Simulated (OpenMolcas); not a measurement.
# Au⁴⁺ among point charges: CASSCF and CASPT2 levels and susceptibility, part 2 of 2

Aim: the splitting of the states of Au⁴⁺ in the field of 4 point charges, its lowest levels with spin-orbit coupling and its magnetic susceptibility.

OpenMolcas 26.06; ANO-RCC-VTZP, DKH2, active space 7 electrons in 5 orbitals (5d), orbitals: per spin and parity. Surroundings: 4 point charges of -2 e arranged as a tetrahedron (Td), 2.19 Å from the ion.

## 5. RASSI: spin-orbit coupling between the states

a.inp reads:

```
&RASSI
NrOfJobIphs=2 10 40
1 2 3 4 5 6 7 8 9 10
1 2 3 4 5 6 7 8 9 10 11 12 13 14 15 16 17 18 19 20 21 22 23 24 25 26 27
28 29 30 31 32 33 34 35 36 37 38 39 40
IphNames
JOB001
JOB002
EJob
SpinOrbit
DIPRint=1.0
SOCoupling=1000.0
Subsets=2
Property=9
'ANGMOM' 1 'ANGMOM' 2 'ANGMOM' 3 'MLTPL  1' 1 'MLTPL  1' 2 'MLTPL  1' 3
'AMFI' 1 'AMFI' 2 'AMFI' 3
SOProperty=3
'ANGMOM' 1 'ANGMOM' 2 'ANGMOM' 3
```

What it wrote:

```text
SPIN-FREE ENERGIES:
  (Shifted by EMIN (a.u.) =     -18997.6149442444)

 SF State       Relative EMIN(au)   Rel lowest level(eV)    D:o, cm**(-1)      L_eff

     1             0.0000000000        0.0000000000              0.0000         3.0
     2             0.0084014909        0.2286162151           1843.9141         3.0
     3             0.0084014909        0.2286162151           1843.9141         3.0
     4             0.0084014909        0.2286162151           1843.9141         3.0
     5             0.0149286790        0.4062300509           3276.4663         3.0
     6             0.0149286790        0.4062300509           3276.4663         3.0
     7             0.0149286790        0.4062300509           3276.4663         3.0
     8             0.0765081799        2.0818936339          16791.6046         1.0
     9             0.0765081799        2.0818936339          16791.6046         1.0
    10             0.0765081799        2.0818936339          16791.6046         1.0
    11             0.0788085096        2.1444887932          17296.4686         4.0
    12             0.0788085096        2.1444887932          17296.4686         4.0
    13             0.0798860392        2.1738098684          17532.9590         4.0
    14             0.0798860392        2.1738098684          17532.9590         4.0
    15             0.0798860392        2.1738098684          17532.9590         4.0
    16             0.0810036440        2.2042214449          17778.2449         4.0
    17             0.0834004117        2.2694408159          18304.2746         4.0
    18             0.0834004117        2.2694408159          18304.2746         4.0
    19             0.0834004117        2.2694408159          18304.2746         4.0
    20             0.1002064875        2.7267574347          21992.7819         3.9
    21             0.1002064875        2.7267574347          21992.7819         3.9
    22             0.1002064875        2.7267574347          21992.7819         3.9
    23             0.1022221152        2.7816054607          22435.1611         4.8
    24             0.1022221152        2.7816054607          22435.1611         4.8
    25             0.1022221152        2.7816054607          22435.1611         4.8
    26             0.1062243476        2.8905117510          23313.5495         4.6
    27             0.1062243476        2.8905117510          23313.5495         4.6
    28             0.1070444944        2.9128290835          23493.5510         3.9
    29             0.1070444944        2.9128290835          23493.5510         3.9
    30             0.1070444944        2.9128290835          23493.5510         3.9
    31             0.1082278617        2.9450301469          23753.2700         4.4
    32             0.1082278617        2.9450301469          23753.2700         4.4
    33             0.1082278617        2.9450301469          23753.2700         4.4
    34             0.1151145732        3.1324271147          25264.7285         2.5
    35             0.1151145732        3.1324271147          25264.7285         2.5
    36             0.1151145732        3.1324271147          25264.7285         2.5
    37             0.1183573805        3.2206683959          25976.4425         2.8
    38             0.1183573805        3.2206683959          25976.4425         2.8
    39             0.1694115864        4.6099241114          37181.5455         3.0
    40             0.1703657623        4.6358885610          37390.9629         3.0
Eigenvalues of complex Hamiltonian:
   -----------------------------------
  (Shifted by EMIN (a.u.) =     -18997.6149442444)

 SO State       Relative EMIN(au)   Rel lowest level(eV)    D:o, cm**(-1)     J-value

     1            -0.0533674635        0.0000000000              0.0000         3.5
     2            -0.0533674635        0.0000000000              0.0000         3.5
     3            -0.0533674635        0.0000000001              0.0000         3.7
     4            -0.0533674635        0.0000000001              0.0000         3.7
     5            -0.0492096655        0.1131394453            912.5312         3.3
     6            -0.0492096655        0.1131394454            912.5312         3.9
     7            -0.0492096655        0.1131394454            912.5312         3.9
     8            -0.0492096655        0.1131394453            912.5312         3.3
     9            -0.0475434746        0.1584788106           1278.2178         3.6
    10            -0.0475434746        0.1584788106           1278.2178         3.6
    11             0.0030516830        1.5352431864          12382.5714         2.6
    12             0.0030516830        1.5352431862          12382.5714         2.6
    13             0.0030516830        1.5352431862          12382.5714         2.6
    14             0.0030516830        1.5352431864          12382.5714         2.6
    15             0.0039158870        1.5587593762          12572.2422         2.8
    16             0.0039158870        1.5587593762          12572.2422         2.8
    17             0.0048195763        1.5833500124          12770.5791         2.8
    18             0.0048195763        1.5833500124          12770.5791         2.8
    19             0.0120446182        1.7799534201          14356.2925         1.6
    20             0.0120446182        1.7799534199          14356.2925         1.8
    21             0.0120446182        1.7799534199          14356.2925         1.8
    22             0.0120446182        1.7799534201          14356.2925         1.6
    23             0.0142360834        1.8395862260          14837.2635         2.0
    24             0.0142360834        1.8395862260          14837.2635         2.0
    25             0.0148727513        1.8569108402          14976.9960         2.1
    26             0.0148727513        1.8569108402          14976.9960         2.1
    27             0.0148727512        1.8569108400          14976.9960         1.5
    28             0.0148727512        1.8569108400          14976.9960         1.5
    29             0.0456458179        2.6942886436          21730.9034         1.4
    30             0.0456458179        2.6942886434          21730.9034         1.0
    31             0.0456458179        2.6942886434          21730.9034         1.0
    32             0.0456458179        2.6942886436          21730.9034         1.4
    33             0.0529019715        2.8917386421          23323.4451         2.3
    34             0.0529019715        2.8917386421          23323.4451         2.2
    35             0.0529019715        2.8917386421          23323.4451         2.3
    36             0.0529019715        2.8917386421          23323.4451         2.2
    37             0.0531604330        2.8987717373          23380.1708         3.6
    38             0.0531604330        2.8987717373          23380.1708         3.6
    39             0.0546522028        2.9393648600          23707.5764         3.2
    40             0.0546522028        2.9393648601          23707.5764         3.6
    41             0.0546522028        2.9393648600          23707.5764         3.2
Weights of the five most important spin-orbit-free states for each spin-orbit state.

 SO State  Total energy (au)           Spin-free states, spin, and weights
 -------------------------------------------------------------------------------------------------------
    1        -0.053367       1 1.5  0.3723    4 1.5  0.1467    3 1.5  0.1384    2 1.5  0.1055   19 0.5  0.0447
    2        -0.053367       1 1.5  0.3723    4 1.5  0.1431    3 1.5  0.1406    2 1.5  0.1069   18 0.5  0.0428
    3        -0.053367       1 1.5  0.3723    2 1.5  0.1527    4 1.5  0.1193    3 1.5  0.1187   17 0.5  0.0456
    4        -0.053367       1 1.5  0.3723    2 1.5  0.1558    3 1.5  0.1232    4 1.5  0.1117   17 0.5  0.0463
    5        -0.049210       2 1.5  0.2508    6 1.5  0.1384    5 1.5  0.1325    7 1.5  0.1056    4 1.5  0.1029
    6        -0.049210       3 1.5  0.2021    4 1.5  0.1997    7 1.5  0.1455    5 1.5  0.1186    6 1.5  0.1124
    7        -0.049210       3 1.5  0.2027    4 1.5  0.1990    7 1.5  0.1454    5 1.5  0.1185    6 1.5  0.1126
    8        -0.049210       2 1.5  0.2508    6 1.5  0.1386    5 1.5  0.1324    7 1.5  0.1055    4 1.5  0.1023
    9        -0.047543       5 1.5  0.2181    7 1.5  0.2181    6 1.5  0.2181   16 0.5  0.0881    3 1.5  0.0558
   10        -0.047543       5 1.5  0.2181    7 1.5  0.2181    6 1.5  0.2181   16 0.5  0.0881    3 1.5  0.0558
   11         0.003052       1 1.5  0.3452    7 1.5  0.1472    5 1.5  0.1353    6 1.5  0.1093    4 1.5  0.0501
   12         0.003052       1 1.5  0.3452    6 1.5  0.1496    5 1.5  0.1281    7 1.5  0.1141    3 1.5  0.0524
```

These steps took 17 s in all on 1 thread of Arm Neoverse V2, shared host.

Spin-free states, with their symmetry labels:

```csv
state,degeneracy,E (cm-1),free-ion L (%)
4A2,1,0,F (100)
4T2,3,1844,F (100)
4T1,3,3276,F (100)
4T1,3,16792,P (100)
2E,2,17296,G (90)
2T1,3,17533,G (92)
2A1,1,17778,G (100)
2T2,3,18304,G (98)
2T1,3,21993,H (58)
2T2,3,22435,H (90)
2E,2,23314,H (80)
2T1,3,23494,H (60)
2T1,3,23753,H (75)
2T2,3,25265,D (88)
2E,2,25976,D (78)
2A2,1,37182,F (100)
2T2,3,37391,F (100)
2T1,3,37691,F (99)
2E,2,58147,D (100)
2T2,3,58379,D (100)
```

With spin-orbit coupling:

```json
{"E (cm-1)": "0.0", "Degeneracy": "4", "Label": "Γ8", "2S+1": "4", "g": ""}
{"E (cm-1)": "912.5", "Degeneracy": "4", "Label": "Γ8", "2S+1": "4", "g": ""}
{"E (cm-1)": "1278", "Degeneracy": "2", "Label": "Γ6", "2S+1": "4", "g": "4.63 4.63 4.63"}
{"E (cm-1)": "12383", "Degeneracy": "4", "Label": "Γ8", "2S+1": "4", "g": ""}
{"E (cm-1)": "12572", "Degeneracy": "2", "Label": "Γ6", "2S+1": "4", "g": "2.76 2.76 2.76"}
{"E (cm-1)": "12771", "Degeneracy": "2", "Label": "Γ7", "2S+1": "4", "g": "3.90 3.90 3.90"}
{"E (cm-1)": "14356", "Degeneracy": "4", "Label": "Γ8", "2S+1": "4", "g": ""}
{"E (cm-1)": "14837", "Degeneracy": "2", "Label": "Γ7", "2S+1": "4", "g": "2.06 2.06 2.06"}
{"E (cm-1)": "14977", "Degeneracy": "4", "Label": "Γ8", "2S+1": "4", "g": ""}
{"E (cm-1)": "21731", "Degeneracy": "4", "Label": "Γ8", "2S+1": "4", "g": ""}
{"E (cm-1)": "23323", "Degeneracy": "4", "Label": "Γ8", "2S+1": "4", "g": ""}
{"E (cm-1)": "23380", "Degeneracy": "2", "Label": "Γ6", "2S+1": "2", "g": "3.91 3.91 3.91"}
{"E (cm-1)": "23708", "Degeneracy": "4", "Label": "Γ8", "2S+1": "2", "g": ""}
{"E (cm-1)": "24214", "Degeneracy": "2", "Label": "Γ7", "2S+1": "4", "g": "2.49 2.49 2.49"}
{"E (cm-1)": "24646", "Degeneracy": "4", "Label": "Γ8", "2S+1": "2", "g": ""}
{"E (cm-1)": "28107", "Degeneracy": "2", "Label": "Γ6", "2S+1": "4", "g": "2.00 2.00 2.00"}
{"E (cm-1)": "31150", "Degeneracy": "4", "Label": "Γ8", "2S+1": "2", "g": ""}
{"E (cm-1)": "31314", "Degeneracy": "2", "Label": "Γ7", "2S+1": "2", "g": "3.92 3.92 3.92"}
{"E (cm-1)": "31819", "Degeneracy": "2", "Label": "Γ6", "2S+1": "2", "g": "3.60 3.60 3.60"}
{"E (cm-1)": "31910", "Degeneracy": "4", "Label": "Γ8", "2S+1": "2", "g": ""}
{"E (cm-1)": "32941", "Degeneracy": "4", "Label": "Γ8", "2S+1": "2", "g": ""}
{"E (cm-1)": "33064", "Degeneracy": "2", "Label": "Γ7", "2S+1": "2", "g": "2.62 2.62 2.62"}
{"E (cm-1)": "33261", "Degeneracy": "2", "Label": "Γ6", "2S+1": "2", "g": "2.42 2.42 2.42"}
{"E (cm-1)": "38032", "Degeneracy": "4", "Label": "Γ8", "2S+1": "4", "g": ""}
```

Principal g values are given for doublets only; a zero marks a field direction without first-order Zeeman splitting.

Powder χT (cm³ K/mol): 3.92 at 2 K, 3.92 at 5 K, 3.93 at 10 K, 3.95 at 20 K, 4.01 at 50 K, 4.11 at 100 K, 4.21 at 150 K, 4.31 at 200 K, 4.40 at 250 K, 4.49 at 300 K.

A ligand-field fit to the states below 45000 cm-1 gives 10Dq = -1789 cm-1, B = 968 cm-1 and C = 4012 cm-1 (C/B = 4.15), with a deviation of 27 cm-1.

Orbitals of the lowest block (energies include the constant potential of the surroundings):

```csv
shell,space,energy (hartree),mean occupation,⟨r²⟩ (bohr²)
1s,inactive,-2975.9948,2.000,0.000362
2s,inactive,-531.1131,2.000,0.00591
2p,inactive,-461.6269,6.000,0.00497
3s,inactive,-127.9080,2.000,0.0385
3p,inactive,-107.2779,6.000,0.0394
3d,inactive,-84.0641,10.000,0.0330
4s,inactive,-29.1270,2.000,0.187
4p,inactive,-22.2037,6.000,0.212
4d,inactive,-13.4874,10.000,0.242
4f,inactive,-3.8269,14.000,0.295
5s,inactive,-4.6707,2.000,0.979
5p,inactive,-2.6955,6.000,1.26
5d,RAS2,,7.000,2.19
```

## 6. CASPT2: IPEA 0.25, imaginary shift 0.1 (closed shells correlated: 4f 5s 5p)

a.inp reads:

```
>>> COPY JOB001 $Project.JobIph
&CASPT2
Multistate=10 1 2 3 4 5 6 7 8 9 10
NoMult
Frozen=23
IPEA=0.25
Imaginary=0.1
MaxIter=60
WThr=0.0 0.3 0.05
PrWF=0.5
NoMix
>>> COPY JOB002 $Project.JobIph
&CASPT2
Multistate=40 1 2 3 4 5 6 7 8 9 10 11 12 13 14 15 16 17 18 19 20 21 22
23 24 25 26 27 28 29 30 31 32 33 34 35 36 37 38 39 40
NoMult
Frozen=23
IPEA=0.25
Imaginary=0.1
MaxIter=60
WThr=0.0 0.3 0.05
PrWF=0.5
NoMix
```

What it wrote:

```text
Orbital specifications:
      -----------------------

      Symmetry species                           1
                                                 a
      Frozen orbitals                           23
      Inactive orbitals                         11
      Active orbitals                            5
      Secondary orbitals                        45
      Deleted orbitals                           0
      Number of basis functions                 84
Type of calculation                        SS-CASPT2
      Fock operator                              state-specific
      IPEA shift                                 0.25
      Real shift                                 0.00
      Imaginary shift                            0.10
      The input orbitals will be transformed to quasi-canonical
Reference energy:      -18997.6149442444
      E2 (Non-variational):      -0.4973622265
      Shift correction:          -0.0001132047
      E2 (Variational):          -0.4974754312
      Total energy:          -18998.1124196756
      Residual norm:              0.0000005688
      Reference weight:           0.93690
      Contributions to the CASPT2 correlation energy
      Active & Virtual Only:         -0.1344109519
      One Inactive Excited:          -0.2016189954
      Two Inactive Excited:          -0.1613322792
Reference energy:      -18997.6065427535
      E2 (Non-variational):      -0.4974702431
      Shift correction:          -0.0001134530
      E2 (Variational):          -0.4975836961
      Total energy:          -18998.1041264496
      Residual norm:              0.0000006412
      Reference weight:           0.93685
      Contributions to the CASPT2 correlation energy
      Active & Virtual Only:         -0.1344866145
      One Inactive Excited:          -0.2016104355
      Two Inactive Excited:          -0.1613731931
::    CASPT2 Root  1     Total energy: -18998.11241968
::    CASPT2 Root  2     Total energy: -18998.10412645
::    CASPT2 Root  3     Total energy: -18998.10411446
::    CASPT2 Root  4     Total energy: -18998.10411480
::    CASPT2 Root  5     Total energy: -18998.09904895
::    CASPT2 Root  6     Total energy: -18998.09831854
::    CASPT2 Root  7     Total energy: -18998.09818980
::    CASPT2 Root  8     Total energy: -18998.05372443
::    CASPT2 Root  9     Total energy: -18998.05357094
::    CASPT2 Root 10     Total energy: -18998.05357666
Orbital specifications:
      -----------------------

      Symmetry species                           1
                                                 a
      Frozen orbitals                           23
      Inactive orbitals                         11
      Active orbitals                            5
      Secondary orbitals                        45
      Deleted orbitals                           0
      Number of basis functions                 84
Type of calculation                        SS-CASPT2
      Fock operator                              state-specific
      IPEA shift                                 0.25
      Real shift                                 0.00
      Imaginary shift                            0.10
      The input orbitals will be transformed to quasi-canonical
Reference energy:      -18997.5361357349
      E2 (Non-variational):      -0.5065570349
      Shift correction:          -0.0001244133
      E2 (Variational):          -0.5066814482
      Total energy:          -18998.0428171831
      Residual norm:              0.0000003176
      Reference weight:           0.93445
      Contributions to the CASPT2 correlation energy
      Active & Virtual Only:         -0.1414277875
      One Inactive Excited:          -0.2021888162
      Two Inactive Excited:          -0.1629404312
Reference energy:      -18997.5361357349
      E2 (Non-variational):      -0.5070416266
      Shift correction:          -0.0001275131
      E2 (Variational):          -0.5071691397
      Total energy:          -18998.0433048746
      Residual norm:              0.0000003186
      Reference weight:           0.93416
      Contributions to the CASPT2 correlation energy
      Active & Virtual Only:         -0.1415872370
      One Inactive Excited:          -0.2025178847
      Two Inactive Excited:          -0.1629365050
::    CASPT2 Root  1     Total energy: -18998.04281718
::    CASPT2 Root  2     Total energy: -18998.04330487
::    CASPT2 Root  3     Total energy: -18998.04206557
::    CASPT2 Root  4     Total energy: -18998.04209650
::    CASPT2 Root  5     Total energy: -18998.04207888
::    CASPT2 Root  6     Total energy: -18998.04188567
::    CASPT2 Root  7     Total energy: -18998.03892370
::    CASPT2 Root  8     Total energy: -18998.03897375
::    CASPT2 Root  9     Total energy: -18998.03905800
::    CASPT2 Root 10     Total energy: -18998.02499828
::    CASPT2 Root 11     Total energy: -18998.02510201
::    CASPT2 Root 12     Total energy: -18998.02508018
::    CASPT2 Root 13     Total energy: -18998.02165158
::    CASPT2 Root 14     Total energy: -18998.02164887
::    CASPT2 Root 15     Total energy: -18998.02157123
::    CASPT2 Root 16     Total energy: -18998.01829122
::    CASPT2 Root 17     Total energy: -18998.01871418
::    CASPT2 Root 18     Total energy: -18998.01821489
::    CASPT2 Root 19     Total energy: -18998.01817073
::    CASPT2 Root 20     Total energy: -18998.01872077
::    CASPT2 Root 21     Total energy: -18998.01606378
::    CASPT2 Root 22     Total energy: -18998.01604504
::    CASPT2 Root 23     Total energy: -18998.01629358
::    CASPT2 Root 24     Total energy: -18998.01288010
::    CASPT2 Root 25     Total energy: -18998.01297534
::    CASPT2 Root 26     Total energy: -18998.01274683
::    CASPT2 Root 27     Total energy: -18998.00722748
::    CASPT2 Root 28     Total energy: -18998.00715069
::    CASPT2 Root 29     Total energy: -18997.97280548
::    CASPT2 Root 30     Total energy: -18997.97189414
```

This run: 33 s of run time, 1 thread of Arm Neoverse V2, shared host.

SS-CASPT2: lowest energy less the reference's lowest, -0.4975 hartree; reference weights 0.928 to 0.937.

States without spin-orbit coupling:

```csv
state,degeneracy,E (cm-1),free-ion L (%)
4A2,1,0,F (100)
4T2,3,1822,F (100)
4T1,3,3051,F (100)
4T1,3,12904,P (100)
2E,2,15222,G (90)
2T1,3,15438,G (92)
2A1,1,15480,G (100)
2T2,3,16117,G (98)
2T1,3,19173,H (58)
2T2,3,19927,H (90)
2E,2,20612,H (80)
2T1,3,20642,H (60)
2T1,3,21132,H (75)
2T2,3,21849,D (88)
2E,2,23095,D (78)
2A2,1,30642,F (100)
2T2,3,30907,F (100)
2T1,3,31287,F (99)
2E,2,49664,D (100)
2T2,3,49948,D (100)
```

With spin-orbit coupling:

```
E (cm-1)  Degeneracy  Label  2S+1               g
       0           4     Γ8     4                
     810           4     Γ8     4                
    1080           2     Γ6     4  4.63 4.63 4.63
   11710           4     Γ8     4                
   12760           2     Γ6     4  2.78 2.78 2.78
   12890           2     Γ7     4  3.23 3.23 3.23
   13060           4     Γ8     4                
   13330           2     Γ7     4  1.48 1.48 1.48
   13510           4     Γ8     4                
   20260           4     Γ8     4                
   20680           4     Γ8     4                
   21470           2     Γ7     4  2.42 2.42 2.42
   21800           2     Γ6     2  3.94 3.94 3.94
   22120           4     Γ8     2                
   22950           4     Γ8     2                
   24970           2     Γ6     4  2.06 2.06 2.06
   28800           4     Γ8     2                
   29130           2     Γ7     2  3.93 3.93 3.93
   29520           2     Γ6     2  3.67 3.67 3.67
   29640           4     Γ8     2                
   30640           4     Γ8     2                
   30680           2     Γ7     2  2.70 2.70 2.70
   30840           2     Γ6     2  2.41 2.41 2.41
   35600           4     Γ8     4
```

Powder χT (cm³ K/mol): 3.88 at 2 K, 3.88 at 5 K, 3.90 at 10 K, 3.92 at 20 K, 3.98 at 50 K, 4.10 at 100 K, 4.21 at 150 K, 4.31 at 200 K, 4.42 at 250 K, 4.51 at 300 K.

A ligand-field fit to the states below 45000 cm-1 gives 10Dq = -1764 cm-1, B = 737 cm-1 and C = 3768 cm-1 (C/B = 5.11), with a deviation of 258 cm-1.

## 7. The methods side by side

A. CASSCF
B. SS-CASPT2, IPEA 0.25, imaginary shift 0.1 (closed shells correlated: 4f 5s 5p)

```csv
method,ground state,first state of that spin (cm-1),first gap with spin-orbit (cm-1),χT at 300 K
A,4A2,4T2 1844,912.5,4.49
B,4A2,4T2 1822,806.7,4.51
```

## 8. Outcome

The summary covers parts 1 to 2.

| quantity | value |
| --- | --- |
| method | SS-CASPT2, IPEA 0.25, imaginary shift 0.1 (closed shells correlated: 4f 5s 5p) |
| spin-free ground state | 4A2, 1-fold in its orbital part |
| first state of the same spin within the active space | 4T2 at 1820 cm⁻¹ |
| lowest level | 4-fold Γ8 |
| next level | 806.7 cm⁻¹ |
| χT at 300 K | 4.51 cm³ K/mol |
| effective moment at 300 K | 6.01 μB |

Cost by method:

```csv
method,time of its own steps,time with the reference
A. CASSCF,17 s,17 s
"B. SS-CASPT2, IPEA 0.25, imaginary shift 0.1, +4f 5s 5p",33 s,50 s
```

Times are of one thread on a shared host.

In words: The spin-free ground state (4A2) comes to 100 % from free-ion F terms and keeps the highest spin of the shell. χT at 300 K is 4.51, against 1.88 cm³ K/mol for the spin alone, so orbital moment adds to it. A ligand-field fit to the states below 45000 cm-1 gives 10Dq = -1764 cm-1, B = 737 cm-1 and C = 3768 cm-1 (C/B = 5.11), with a deviation of 258 cm-1. CASPT2 does not keep the components of a term degenerate, and the means are used. The field of point charges can differ much from that of real complexes. Point charges carry no covalency, so the field is a model and not that of real ligands.
